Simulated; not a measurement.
# BFH6Si2: single points with varied inputs

How do the results and run time of BFH6Si2 respond when the settings are drawn wide?

Program: an electronic-structure code, Gaussian basis. Level of theory: the settings change from run to run. These are calculated values, not measurements.

## (1) The relaxed structure

The structure was relaxed beforehand with PBE0-D4 in a triple-zeta def2 set.

SMILES `FB[SiH2][SiH3]`, 10 atoms, charge 0, spin multiplicity 1.

Atoms are counted from 1 here; the program's logs count them from 0.

Bond lengths: F1–B2 1.322 Å, B2–Si3 2.027 Å, B2–H5 1.203 Å, Si3–Si4 2.347 Å, Si3–H6 1.489 Å, Si3–H7 1.490 Å, Si4–H8 1.488 Å, Si4–H9 1.487 Å, Si4–H10 1.487 Å. Angles: F1–B2–Si3 120.3°, F1–B2–H5 116.3°, Si3–B2–H5 123.3°, B2–Si3–Si4 107.7°, B2–Si3–H6 112.9°, B2–Si3–H7 110.2°, Si4–Si3–H6 108.9°, Si4–Si3–H7 107.9°, H6–Si3–H7 109.2°, Si3–Si4–H8 110.0°, Si3–Si4–H9 110.7°, Si3–Si4–H10 110.0°, H8–Si4–H9 108.7°, H8–Si4–H10 108.5°, H9–Si4–H10 108.8°.

## (2) RPBE/cc-pVDZ

This run has multiplicity 3, restricted open-shell orbitals, a point charge of 1.00 e beside it.

File in.yaml:

```yaml
crystal:
  periodic: [false, false, false]
  atoms:
    - {symbol: F, position_ang: [-2.163503, 0.958122, -1.543064]}
    - {symbol: B, position_ang: [-0.874451, 0.671997, -1.603946]}
    - {symbol: Si, position_ang: [0.304438, 0.908490, 0.028539]}
    - {symbol: Si, position_ang: [0.439168, -1.166360, 1.116794]}
    - {symbol: H, position_ang: [-0.476239, 0.226611, -2.648041]}
    - {symbol: H, position_ang: [-0.226203, 1.920483, 0.983775]}
    - {symbol: H, position_ang: [1.681602, 1.299621, -0.384681]}
    - {symbol: H, position_ang: [0.968509, -2.196705, 0.183321]}
    - {symbol: H, position_ang: [1.340844, -1.082455, 2.296481]}
    - {symbol: H, position_ang: [-0.911065, -1.591103, 1.573723]}
basis:
  gaussian: {orbitals: cc-pVDZ, point_charges: [{charge: 1.00, position_ang: [4.508, -0.192, -0.493]}]}
magnetization: {spin_polarized: false, initial_magnetization: 2}
hamiltonian: {xc: {name: RPBE}}
```

Run with:

```sh
dft run in.yaml --threads 2 --pin off --events-out ev --progress --plain --max-ram 4352MiB
```

Standard output:

```text
Functional definition: RPBE
  name "RPBE"
  cite "Hammer, Hansen & Nørskov, Phys. Rev. B 59, 7413 (1999) doi:10.1103/PhysRevB.59.7413"
  cite "Perdew, Burke & Ernzerhof, Phys. Rev. Lett. 77, 3865 (1996) doi:10.1103/PhysRevLett.77.3865"
  parameter kappa = 0.804
  parameter beta = 0.06672455060314922
  exchange = rpbe_x(kappa = kappa, mu = beta*pi^2/3)
  correlation = pbe_c(beta = beta)
1114 factors; their error is unknown
mean field evaluation 1: about -19239.7004 eV, gradient 2.1e1 eV
mean field evaluation 2: about -19239.0050 eV, gradient 2.3e1 eV
mean field evaluation 4: about -19241.3833 eV, gradient 4.5e0 eV
mean field evaluation 8: about -19241.4539 eV, gradient 2.9e-1 eV
mean field evaluation 16: about -19241.4223 eV, gradient 1.9e-4 eV
mean field evaluation 32: about -19240.6850 eV, gradient 1.2e1 eV
mean field -19241.42230307 eV, -707.1092273333 hartree, gradient 6.3e-5 eV, S^2 2.000000; 2 other end points of the search recorded, 0 dependent functions left out
reference -19241.42234639 eV, -707.1092289254 hartree; 25, 23 occupied and 69, 71 virtual orbitals, 1114 factors
Total energy: -19241.42234639 eV, -707.1092289254 hartree
```

Wall time 3.3 s (2 threads of Arm Neoverse V1, shared host).

## (3) LC-wPBE/cc-pVDZ

Set apart from the defaults: a grid of angular degree 47.

Changes to in.yaml since step 2:

```diff
@@ -14,4 +14,4 @@
 basis:
-  gaussian: {orbitals: cc-pVDZ, point_charges: [{charge: 1.00, position_ang: [4.508, -0.192, -0.493]}]}
-magnetization: {spin_polarized: false, initial_magnetization: 2}
-hamiltonian: {xc: {name: RPBE}}
+  gaussian: {orbitals: cc-pVDZ, final_grid: {core_spheres: 20, valence_spheres: 16, degree: 47}}
+hamiltonian: {xc: {name: LC-wPBE}}
+output: {forces: true}
```

Same command.

Standard output (excerpt; [...] marks lines left out):

```text
Functional definition: LC-wPBE
  name "LC-wPBE"
  cite "Vydrov & Scuseria, J. Chem. Phys. 125, 234109 (2006) doi:10.1063/1.2409292"
  cite "Heyd & Scuseria, J. Chem. Phys. 120, 7274 (2004) doi:10.1063/1.1668634"
  cite "Ernzerhof & Perdew, J. Chem. Phys. 109, 3313 (1998) doi:10.1063/1.476928"
  cite "Perdew, Burke & Ernzerhof, Phys. Rev. Lett. 77, 3865 (1996) doi:10.1103/PhysRevLett.77.3865"
  parent pbe
[...]
1114 factors; their error is unknown
398 factors; integrals over basis functions are off by at most 2.1e-5 eV
[...]
mean field -19239.57370427 eV, -707.0412925805 hartree, gradient 8.6e-6 eV, S^2 0.000000; 0 other end points of the search recorded, 0 dependent functions left out
[...]
reference -19239.57370428 eV, -707.0412925807 hartree; 24, 24 occupied and 70, 70 virtual orbitals, 1114 factors
Total energy: -19239.57370428 eV, -707.0412925807 hartree
Atom 0 at    -2.163503     0.958122    -1.543064 Å, force    -0.619621     0.152908     0.037271 eV/Å
Atom 1 at    -0.874451     0.671997    -1.603946 Å, force     0.547944    -0.058690     0.166743 eV/Å
Atom 2 at     0.304438     0.908490     0.028539 Å, force    -0.084061    -0.177409    -0.062495 eV/Å
Atom 3 at     0.439168    -1.166360     1.116794 Å, force     0.007470     0.168455    -0.066814 eV/Å
Atom 4 at    -0.476239     0.226611    -2.648041 Å, force     0.086784    -0.072744    -0.171031 eV/Å
Atom 5 at    -0.226203     1.920483     0.983775 Å, force    -0.054560     0.083860     0.074219 eV/Å
Atom 6 at     1.681602     1.299621    -0.384681 Å, force     0.116531     0.032705    -0.036663 eV/Å
Atom 7 at     0.968509    -2.196705     0.183321 Å, force     0.048338    -0.096864    -0.092038 eV/Å
Atom 8 at     1.340844    -1.082455     2.296481 Å, force     0.081758     0.009854     0.108498 eV/Å
Atom 9 at    -0.911065    -1.591103     1.573723 Å, force    -0.130583    -0.042076     0.042310 eV/Å
Dipole moment:     0.088465    -0.003439    -0.028033 e Å
```

It took 3.2 s on 2 threads of Arm Neoverse V1, shared host.

Largest force 0.639 eV/Å, dipole 0.45 D.

## (4) B97M-V/pcseg-2

This run has charge +1, multiplicity 2, restricted open-shell orbitals, atoms shaken by 0.15 Å.

File in.yaml:

```yaml
crystal:
  periodic: [false, false, false]
  atoms:
    - {symbol: F, position_ang: [-2.184520, 0.946699, -1.380860]}
    - {symbol: B, position_ang: [-0.790802, 0.619223, -1.498023]}
    - {symbol: Si, position_ang: [0.324517, 0.751677, -0.300379]}
    - {symbol: Si, position_ang: [0.440313, -1.091031, 1.215240]}
    - {symbol: H, position_ang: [-0.523773, 0.252044, -2.468055]}
    - {symbol: H, position_ang: [-0.369688, 1.919851, 1.168597]}
    - {symbol: H, position_ang: [1.910956, 1.339899, -0.475378]}
    - {symbol: H, position_ang: [0.885210, -1.912897, 0.070897]}
    - {symbol: H, position_ang: [1.389579, -1.086872, 2.230823]}
    - {symbol: H, position_ang: [-0.754521, -1.632026, 1.576503]}
basis:
  gaussian: {orbitals: pcseg-2}
total_charge: 1
magnetization: {spin_polarized: false, initial_magnetization: 1}
hamiltonian: {xc: {name: B97M-V}}
```

The command is unchanged.

Standard output (excerpt; [...] marks lines left out):

```text
Functional definition: B97M-V
  name "B97M-V"
  cite "Mardirossian & Head-Gordon, J. Chem. Phys. 142, 074111 (2015) doi:10.1063/1.4907719"
  cite "Becke, J. Chem. Phys. 107, 8554 (1997) doi:10.1063/1.475007"
  cite "Vydrov & Van Voorhis, J. Chem. Phys. 133, 244103 (2010) doi:10.1063/1.3521275"
  # Of w^i u^j: cxij and so on, Table III.
[...]
  gx(w, u) = cx00 + cx01*u + cx02*u^2 + (cx10 + cx11*u)*w
  gss(w, u) = css00 + css02*u^2 + css10*w + (css32*w^3 + css42*w^4)*u^2
  gos(w, u) = cos00 + cos01*u + cos03*u^3 + cos10*w + cos32*w^3*u^2
[...]
      + integral(e_c_pw_mod_opposite_spin*gos(b97_w_opposite, b97_u_opposite)) + vv10(b, c)
1161 factors; their error is unknown
[...]
mean field -19230.17522311 eV, -706.6959047684 hartree, gradient 4.4e-5 eV, S^2 0.750000; 6 other end points of the search recorded, 0 dependent functions left out
reference -19230.17531413 eV, -706.6959081132 hartree; 24, 23 occupied and 188, 189 virtual orbitals, 1161 factors
Total energy: -19230.17531413 eV, -706.6959081132 hartree
```

Wall time 43 s (2 threads of Arm Neoverse V1, shared host); peak memory 0.52 GiB.

## (5) BLYP/6-31++G**

Set apart from the defaults: charge +1, multiplicity 2, restricted open-shell orbitals, D3(BJ) dispersion, the search for lower states set to light.

File in.yaml:

```yaml
crystal:
  periodic: [false, false, false]
  atoms:
    - {symbol: F, position_ang: [-2.163503, 0.958122, -1.543064]}
    - {symbol: B, position_ang: [-0.874451, 0.671997, -1.603946]}
    - {symbol: Si, position_ang: [0.304438, 0.908490, 0.028539]}
    - {symbol: Si, position_ang: [0.439168, -1.166360, 1.116794]}
    - {symbol: H, position_ang: [-0.476239, 0.226611, -2.648041]}
    - {symbol: H, position_ang: [-0.226203, 1.920483, 0.983775]}
    - {symbol: H, position_ang: [1.681602, 1.299621, -0.384681]}
    - {symbol: H, position_ang: [0.968509, -2.196705, 0.183321]}
    - {symbol: H, position_ang: [1.340844, -1.082455, 2.296481]}
    - {symbol: H, position_ang: [-0.911065, -1.591103, 1.573723]}
basis:
  gaussian: {orbitals: "6-31++G**"}
total_charge: 1
magnetization: {spin_polarized: false, initial_magnetization: 1}
hamiltonian: {xc: {name: BLYP}, dispersion: d3bj}
scf: {lower_state_search: light}
```

Launched as before.

Standard output (excerpt; [...] marks lines left out):

```text
Functional definition: BLYP
  name "BLYP"
  cite "Becke, Phys. Rev. A 38, 3098 (1988) doi:10.1103/PhysRevA.38.3098"
  cite "Lee, Yang & Parr, Phys. Rev. B 37, 785 (1988) doi:10.1103/PhysRevB.37.785"
[...]
1169 factors; their error is unknown
[...]
mean field -19235.42623621 eV, -706.8888759404 hartree, gradient 1.5e-5 eV, S^2 0.750000; 10 other end points of the search recorded, 0 dependent functions left out
reference -19235.42672066 eV, -706.8888937439 hartree; 24, 23 occupied and 96, 97 virtual orbitals, 1169 factors
Total energy: -19235.86724137 eV, -706.9050825811 hartree
```

Run time: 9.5 s. Hardware: 2 threads of Arm Neoverse V1, shared host.

## (6) CCSD/cc-pVTZ-DK

This run has correlated electrons set to all.

Changes to in.yaml since step 5:

```diff
@@ -14,6 +14,4 @@
 basis:
-  gaussian: {orbitals: "6-31++G**"}
-total_charge: 1
-magnetization: {spin_polarized: false, initial_magnetization: 1}
-hamiltonian: {xc: {name: BLYP}, dispersion: d3bj}
-scf: {lower_state_search: light}
+  gaussian: {orbitals: cc-pVTZ-DK}
+hamiltonian: {xc: {name: HF}}
+correlation: {method: ccsd, electrons: all}
```

Same command.

Standard output (excerpt; [...] marks lines left out):

```text
Functional definition: HF
  name "HF"
  cite "Fock, Z. Phys. 61, 126 (1930) doi:10.1007/BF01340294"
  parent pbe
[...]
1227 factors; integrals over basis functions are off by at most 1.2e-3 eV
[...]
mean field -19235.19423505 eV, -706.8803500553 hartree, gradient 1.8e-6 eV, S^2 0.000000; 0 other end points of the search recorded, 0 dependent functions left out
reference -19235.19423505 eV, -706.8803500553 hartree; 24, 24 occupied and 188, 188 virtual orbitals, 1227 factors
second order -20.35677996 eV of doubles, -0.00000000 eV of singles
cycle   1  -21.22839227 eV  change   -8.7e-1 eV  update   1.0e-1
[...]
cycle   9  -21.85720297 eV  change   -5.9e-5 eV  update   3.4e-5
Total energy: -19257.05143803 eV, -707.6835874492 hartree
Relativity: scalar
```

Wall time 5.4 min (2 threads of Arm Neoverse V1, shared host); peak memory 2.4 GiB.

T1 0.010.

## (7) RPA/pcseg-2

Options: atoms shaken by 0.03 Å, relativity set to none.

File in.yaml:

```yaml
crystal:
  periodic: [false, false, false]
  atoms:
    - {symbol: F, position_ang: [-2.144379, 0.978922, -1.547897]}
    - {symbol: B, position_ang: [-0.877327, 0.725406, -1.616055]}
    - {symbol: Si, position_ang: [0.289619, 0.899208, 0.028888]}
    - {symbol: Si, position_ang: [0.454204, -1.154491, 1.140370]}
    - {symbol: H, position_ang: [-0.454508, 0.249581, -2.648708]}
    - {symbol: H, position_ang: [-0.263813, 1.925438, 0.981402]}
    - {symbol: H, position_ang: [1.734272, 1.369953, -0.347641]}
    - {symbol: H, position_ang: [0.969453, -2.231400, 0.262594]}
    - {symbol: H, position_ang: [1.353778, -1.119814, 2.281516]}
    - {symbol: H, position_ang: [-0.905465, -1.559417, 1.584809]}
basis:
  gaussian: {orbitals: pcseg-2}
hamiltonian: {xc: {name: PBE}, pseudopotentials: {relativity: none}}
correlation: {method: rpa}
```

Launched as before.

Standard output (excerpt; [...] marks lines left out):

```text
Functional definition: PBE
  name "PBE"
  cite "Perdew, Burke & Ernzerhof, Phys. Rev. Lett. 77, 3865 (1996) doi:10.1103/PhysRevLett.77.3865"
  parent pbe
[...]
1255 factors; integrals over basis functions are off by at most 1.1e-3 eV
[...]
mean field -19236.75774318 eV, -706.9378079191 hartree, gradient 7.9e-6 eV, S^2 0.000000; 0 other end points of the search recorded, 0 dependent functions left out
12 core orbitals not correlated: weight in the atoms' cores, before any rotation towards them, 1.000 or more for the frozen orbitals, at most 0.000 for the correlated occupied ones
reference -19198.08255825 eV, -705.5165210880 hartree; 12, 12 occupied and 188, 188 virtual orbitals, 1255 factors
Total energy: -19226.46492006 eV, -706.5595536461 hartree
```

Run time: 9 s. Hardware: 2 threads of Arm Neoverse V1, shared host; peak memory 0.37 GiB.

## (8) PBEsol/cc-pVTZ

File in.yaml:

```yaml
crystal:
  periodic: [false, false, false]
  atoms:
    - {symbol: F, position_ang: [-2.163503, 0.958122, -1.543064]}
    - {symbol: B, position_ang: [-0.874451, 0.671997, -1.603946]}
    - {symbol: Si, position_ang: [0.304438, 0.908490, 0.028539]}
    - {symbol: Si, position_ang: [0.439168, -1.166360, 1.116794]}
    - {symbol: H, position_ang: [-0.476239, 0.226611, -2.648041]}
    - {symbol: H, position_ang: [-0.226203, 1.920483, 0.983775]}
    - {symbol: H, position_ang: [1.681602, 1.299621, -0.384681]}
    - {symbol: H, position_ang: [0.968509, -2.196705, 0.183321]}
    - {symbol: H, position_ang: [1.340844, -1.082455, 2.296481]}
    - {symbol: H, position_ang: [-0.911065, -1.591103, 1.573723]}
basis:
  gaussian: {orbitals: cc-pVTZ}
hamiltonian: {xc: {name: PBEsol}}
```

Launched as before.

Standard output:

```text
Functional definition: PBEsol
  name "PBEsol"
  cite "Perdew et al., Phys. Rev. Lett. 100, 136406 (2008) doi:10.1103/PhysRevLett.100.136406"
  cite "Perdew, Burke & Ernzerhof, Phys. Rev. Lett. 77, 3865 (1996) doi:10.1103/PhysRevLett.77.3865"
  parent pbesol
  exchange = pbesol_x
  correlation = pbesol_c
1268 factors; their error is unknown
mean field evaluation 1: about -19192.8001 eV, gradient 2.9e1 eV
mean field evaluation 2: about -19192.8543 eV, gradient 3.8e1 eV
mean field evaluation 4: about -19194.9715 eV, gradient 2.4e0 eV
mean field evaluation 8: about -19194.9840 eV, gradient 4.2e-2 eV
mean field evaluation 16: about -19194.9240 eV, gradient 2.8e-5 eV
mean field -19194.92402246 eV, -705.4004470385 hartree, gradient 2.8e-5 eV, S^2 0.000000; 0 other end points of the search recorded, 0 dependent functions left out
reference -19194.92407022 eV, -705.4004487936 hartree; 24, 24 occupied and 188, 188 virtual orbitals, 1268 factors
Total energy: -19194.92407022 eV, -705.4004487936 hartree
```

Wall time 3.3 s (2 threads of Arm Neoverse V1, shared host).

## (9) B97M-V/pcseg-2

This run has relativity set to scalar.

Changes to in.yaml since step 8:

```diff
@@ -14,3 +14,4 @@
 basis:
-  gaussian: {orbitals: cc-pVTZ}
-hamiltonian: {xc: {name: PBEsol}}
+  gaussian: {orbitals: pcseg-2}
+hamiltonian: {xc: {name: B97M-V}, pseudopotentials: {relativity: scalar}}
+output: {forces: true}
```

Same command.

Standard output (excerpt; [...] marks lines left out):

```text
Functional definition: B97M-V
  name "B97M-V"
  cite "Mardirossian & Head-Gordon, J. Chem. Phys. 142, 074111 (2015) doi:10.1063/1.4907719"
  cite "Becke, J. Chem. Phys. 107, 8554 (1997) doi:10.1063/1.475007"
  cite "Vydrov & Van Voorhis, J. Chem. Phys. 133, 244103 (2010) doi:10.1063/1.3521275"
  # Of w^i u^j: cxij and so on, Table III.
[...]
  gx(w, u) = cx00 + cx01*u + cx02*u^2 + (cx10 + cx11*u)*w
  gss(w, u) = css00 + css02*u^2 + css10*w + (css32*w^3 + css42*w^4)*u^2
  gos(w, u) = cos00 + cos01*u + cos03*u^3 + cos10*w + cos32*w^3*u^2
[...]
      + integral(e_c_pw_mod_opposite_spin*gos(b97_w_opposite, b97_u_opposite)) + vv10(b, c)
1161 factors; their error is unknown
[...]
mean field -19276.29773800 eV, -708.3908759275 hartree, gradient 8.8e-5 eV, S^2 0.000000; 0 other end points of the search recorded, 0 dependent functions left out
[...]
Relativity: scalar
Atom 0 at    -2.163503     0.958122    -1.543064 Å, force     0.254939    -0.054583     0.002670 eV/Å
Atom 1 at    -0.874451     0.671997    -1.603946 Å, force    -0.189819     0.032568    -0.037948 eV/Å
Atom 2 at     0.304438     0.908490     0.028539 Å, force    -0.017295     0.007018    -0.058699 eV/Å
Atom 3 at     0.439168    -1.166360     1.116794 Å, force     0.015085    -0.014230     0.023904 eV/Å
Atom 4 at    -0.476239     0.226611    -2.648041 Å, force    -0.014050     0.039208     0.121919 eV/Å
Atom 5 at    -0.226203     1.920483     0.983775 Å, force     0.041928    -0.065680    -0.048589 eV/Å
Atom 6 at     1.681602     1.299621    -0.384681 Å, force    -0.082131    -0.026468     0.042263 eV/Å
Atom 7 at     0.968509    -2.196705     0.183321 Å, force    -0.046658     0.078159     0.081352 eV/Å
Atom 8 at     1.340844    -1.082455     2.296481 Å, force    -0.075248    -0.022855    -0.090624 eV/Å
Atom 9 at    -0.911065    -1.591103     1.573723 Å, force     0.113249     0.026862    -0.036248 eV/Å
Dipole moment:     0.094651    -0.008480    -0.025226 e Å
```

Wall time 17 s (2 threads of Arm Neoverse V1, shared host); peak memory 0.31 GiB.

Largest force 0.261 eV/Å, dipole 0.47 D.

## (10) BLYP/def2-TZVPP

Set apart from the defaults: charge +1, multiplicity 2, D4 dispersion.

Changes to in.yaml since step 9:

```diff
@@ -14,4 +14,5 @@
 basis:
-  gaussian: {orbitals: pcseg-2}
-hamiltonian: {xc: {name: B97M-V}, pseudopotentials: {relativity: scalar}}
-output: {forces: true}
+  gaussian: {orbitals: def2-TZVPP}
+total_charge: 1
+magnetization: {spin_polarized: true, initial_magnetization: 1}
+hamiltonian: {xc: {name: BLYP}, dispersion: d4}
```

The command is unchanged.

Standard output:

```text
Functional definition: BLYP
  name "BLYP"
  cite "Becke, Phys. Rev. A 38, 3098 (1988) doi:10.1103/PhysRevA.38.3098"
  cite "Lee, Yang & Parr, Phys. Rev. B 37, 785 (1988) doi:10.1103/PhysRevB.37.785"
  parameter beta = 0.0042
  parameter a = 0.04918
  parameter b = 0.132
  parameter c = 0.2533
  parameter d = 0.349
  exchange = b88_x(beta = beta)
  correlation = lyp_c(a = a, b = b, c = c, d = d)
1255 factors; their error is unknown
mean field evaluation 1: about -19229.6504 eV, gradient 5.0e1 eV
mean field evaluation 2: about -19098.1499 eV, gradient 1.6e2 eV
mean field evaluation 4: about -19236.6009 eV, gradient 1.5e1 eV
mean field evaluation 8: about -19238.2943 eV, gradient 3.8e-1 eV
mean field evaluation 16: about -19238.2551 eV, gradient 1.2e-3 eV
mean field evaluation 32: about -19238.1903 eV, gradient 2.7e0 eV
mean field -19238.25509970 eV, -706.9928347563 hartree, gradient 9.7e-6 eV, S^2 0.753786; 6 other end points of the search recorded, 0 dependent functions left out
reference -19238.25550815 eV, -706.9928497665 hartree; 24, 23 occupied and 206, 207 virtual orbitals, 1255 factors
Total energy: -19238.60726611 eV, -707.0057766333 hartree
```

Run time: 12 s. Hardware: 2 threads of Arm Neoverse V1, shared host; peak memory 0.42 GiB.

⟨S²⟩ 0.754.

## (11) All runs side by side

```
          level  charge  multiplicity               geometry  functions  energy (eV)     time
   RPBE/cc-pVDZ       0             3  relaxed, point charge         94   -19241.422    3.3 s
LC-wPBE/cc-pVDZ       0             1                relaxed         94   -19239.574    3.2 s
 B97M-V/pcseg-2       1             2                 shaken        212   -19230.175     43 s
 BLYP/6-31++G**       1             2                relaxed        120   -19235.867    9.5 s
CCSD/cc-pVTZ-DK       0             1                relaxed        212   -19257.051  5.4 min
    RPA/pcseg-2       0             1                 shaken        212   -19226.465      9 s
 PBEsol/cc-pVTZ       0             1                relaxed        212   -19194.924    3.3 s
 B97M-V/pcseg-2       0             1                relaxed        212   -19276.298     17 s
BLYP/def2-TZVPP       1             2                relaxed        230   -19238.607     12 s
```

## (12) Results

```
                                         quantity                     value
                                             runs                         9
                                         quickest    LC-wPBE/cc-pVDZ, 3.2 s
                                          slowest  CCSD/cc-pVTZ-DK, 5.4 min
spread of total energies, same state and geometry                   81.4 eV
                  dipole, same state and geometry            0.45 to 0.47 D
```

What this shows: CCSD/cc-pVTZ-DK took 101 times as long as LC-wPBE/cc-pVDZ. The jobs differ in tasks and options as well as level. Total energies at one charge and spin differ by 81 eV between levels, so only differences within one level mean anything. Some of these runs are scalar-relativistic and others not, which shifts the totals of all-electron atoms past neon by eV; core potentials, where a basis has them, take the core out of the total altogether. At the PBE0-D4/def2-TZVP geometry and in the same state, runs without warnings or point charges leave forces up to 0.64 eV/Å (LC-wPBE/cc-pVDZ).
